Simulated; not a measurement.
# AlGaHO+ (triplet): trial inputs and their diagnosis

4 inputs are run for AlGaHO+ (triplet) as typed; the log has to tell whether the result can be used and what must change.

The runs use an electronic-structure code, Gaussian basis; the settings change from run to run.

29 further runs of the same task are left out: 15 that didn't finish, 14 set aside as unsound or not needed.

**1. The geometry**

The geometry is a PBE0/def2-TZVP stationary point (not a proven minimum) of the parent state, kept for this charge and spin. No spin-orbit coupling is included. The filled d shell of Ga may be among the frozen orbitals whatever the setting's name suggests; the logs give the count.

4 atoms, charge 1, spin multiplicity 3.

Atoms are counted from 1 here; the program's logs count them from 0.

Bond lengths: Al1–Ga2 2.296 Å, Ga2–O3 1.723 Å, O3–H4 0.948 Å. Angles: Al1–Ga2–O3 180.0°, Ga2–O3–H4 180.0°.

**2. Try 1**

Input file in.yaml:

```yaml
crystal:
  periodic: [false, false, false]
  atoms:
    - {symbol: Al, position_ang: [0.000000, 0.000000, -2.820900]}
    - {symbol: Ga, position_ang: [0.000000, 0.000000, -0.524600]}
    - {symbol: O, position_ang: [0.000000, 0.000000, 1.198800]}
    - {symbol: H, position_ang: [0.000000, 0.000000, 2.146700]}
basis:
  gaussian: {orbitals: STO-3G}
total_charge: 1
magnetization: {spin_polarized: false, initial_magnetization: 2}
hamiltonian: {xc: {name: PBE0}}
correlation: {method: afqmc, electrons: outside_noble_gas}
accuracy: high
scf: {lower_state_search: off}
output: {forces: true}
```

Command:

```console
$ dft run in.yaml --threads 1 --pin off --events-out ev --progress --plain --max-ram 2393MiB
```

Output:

```text
Error: YAML parse error: error: line 13 column 23: unknown variant `afqmc`, expected one of mp2, rpa, ccsd, ccsd_t, bccd, bccd_t, ccsdt, ccsdt_q, ccsdt_q_b, ccsdtq, fci, sc_nevpt2, fic_nevpt4_sd, fic_mrcisd_q, fic_mrcisd_q_relaxed
  --> <input>:13:23
   |
11 | magnetization: {spin_polarized: false, initial_magnetization: 2}
12 | hamiltonian: {xc: {name: PBE0}}
13 | correlation: {method: afqmc, electrons: outside_noble_gas}
   |                       ^ unknown variant `afqmc`, expected one of mp2, rpa, ccsd, ccsd_t, bccd, bccd_t, ccsdt, ccsdt_q, ccsdt_q_b, ccsdtq, fci, sc_nevpt2, fic_nevpt4_sd, fic_mrcisd_q, fic_mrcisd_q_relaxed
14 | accuracy: high
15 | scf: {lower_state_search: off}
   |
```

It took 0.04 s on 1 thread of Intel Xeon at 2.50GHz, shared host.

**Diagnosis.** The run was refused. The method's name isn't one that the program knows. Cure: name one from the list in the message.

**3. Try 2**

Input file in.yaml:

```yaml
crystal:
  periodic: [false, false, false]
  atoms:
    - {symbol: Al, position_ang: [0.000000, 0.000000, -2.820900]}
    - {symbol: Ga, position_ang: [0.000000, 0.000000, -0.524600]}
    - {symbol: O, position_ang: [0.000000, 0.000000, 1.198800]}
    - {symbol: H, position_ang: [0.000000, 0.000000, 2.146700]}
basis:
  gaussian: {orbitals: cc-pVDZ}
total_charge: 1
magnetization: {spin_polarized: false, initial_magnetization: 3}
correlation: {method: mp2, electrons: outside_noble_gas}
output: {forces: true}
```

The command is unchanged.

Output:

```text
Error: a molecule whose nuclei and cores have a total charge of 53 cannot have a net charge of 1 together with 3 unpaired electrons
```

It took 0.07 s on 1 thread of Intel Xeon at 2.50GHz, shared host.

What is wrong: The run was refused. The number of unpaired electrons doesn't fit the electron count. Fix: make charge and initial_magnetization agree.

**4. Try 3**

Input file in.yaml:

```yaml
crystal:
  periodic: [false, false, false]
  atoms:
    - {symbol: Al, position_ang: [0.000000, 0.000000, -2.820900]}
    - {symbol: Ga, position_ang: [0.000000, 0.000000, -0.524600]}
    - {symbol: O, position_ang: [0.000000, 0.000000, 1.198800]}
    - {symbol: H, position_ang: [0.000000, 0.000000, 2.146700]}
basis:
  gaussian: {orbitals: STO-3G}
total_charge: 1
magnetization: {spin_polarized: false, initial_magnetization: 2}
hamiltonian: {xc: pbe}
correlation: {method: fic_mrcisd_q, electrons: valence, active_space: {window: {electrons: 4, orbitals: 4}}}
scf: {lower_state_search: full}
```

The command is unchanged.

Output:

```text
Error: invalid value for `correlation.active_space`: it starts from restricted Hartree–Fock orbitals; set hamiltonian.xc: hf without magnetization.spin_polarized
```

Wall time 0.03 s (1 thread of Intel Xeon at 2.50GHz, shared host).

Diagnosis: The run was refused. An active space is asked on a functional's orbitals. To mend it, start from Hartree-Fock.

**5. Try 4**

Input file in.yaml:

```yaml
crystal:
  periodic: [false, false, false]
  atoms:
    - {symbol: Al, position_ang: [0.000000, 0.000000, -2.820900]}
    - {symbol: Ga, position_ang: [0.000000, 0.000000, -0.524600]}
    - {symbol: O, position_ang: [0.000000, 0.000000, 1.198800]}
    - {symbol: H, position_ang: [0.000000, 0.000000, 2.146700]}
basis:
  gaussian: {orbitals: cc-pVDZ}
total_charge: 1
magnetization: {spin_polarized: false, initial_magnetization: 2}
correlation: {active_space: {window: {electrons: 4, orbitals: 4}, states: [{multiplicity: 3, irrep: T2g, weights: [1]}]}}
```

Same command.

Output:

```text
Functional definition: HF
  name "HF"
  cite "Fock, Z. Phys. 61, 126 (1930) doi:10.1007/BF01340294"
  parent pbe
  exchange = exact_x
  correlation = 0
1180 factors; integrals over basis functions are off by at most 1.4e-7 eV
mean field evaluation 1: about -60950.2593 eV, gradient 6.8e1 eV
mean field evaluation 2: about -60950.2689 eV, gradient 6.8e1 eV
mean field evaluation 4: about -60959.1189 eV, gradient 2.9e1 eV
mean field evaluation 8: about -60961.9238 eV, gradient 3.9e-1 eV
mean field evaluation 16: about -60961.9307 eV, gradient 2.0e-6 eV
mean field evaluation 32: about -60958.6051 eV, gradient 2.4e-6 eV
mean field evaluation 64: about -60956.8979 eV, gradient 5.7e0 eV
mean field evaluation 96: about -60961.9095 eV, gradient 3.9e-1 eV
mean field -60961.93072032 eV, -2240.3096324910 hartree, gradient 2.0e-6 eV, S^2 2.000000; 4 other end points of the search recorded, 0 dependent functions left out
reference -60961.93072032 eV, -2240.3096324910 hartree; 27, 25 occupied and 37, 39 virtual orbitals, 1180 factors
Error: the irrep T2g is not accepted for these orbitals, which take A1, B1, B2, A2, or 1 to 4
```

It took 24 s on 1 thread of Intel Xeon at 2.50GHz, shared host.

Diagnosis: The run stopped with an error. The symmetry label isn't in the molecule's group. To mend it, name an irrep that the log lists.

**6. Summary**

| try | level | ended | cause | time |
| --- | --- | --- | --- | --- |
| 1 | 'afqmc'/STO-3G | refused | the method's name isn't one that the program knows | 0.04 s |
| 2 | MP2 on ROHF/cc-pVDZ | refused | the number of unpaired electrons doesn't fit the electron count | 0.07 s |
| 3 | MRCISD+Q(4,4)/STO-3G | refused | an active space is asked on a functional's orbitals | 0.03 s |
| 4 | CASSCF(4,4)/cc-pVDZ | stopped by an error | the symmetry label isn't in the molecule's group | 24 s |

3 refused, 1 stopped by an error.
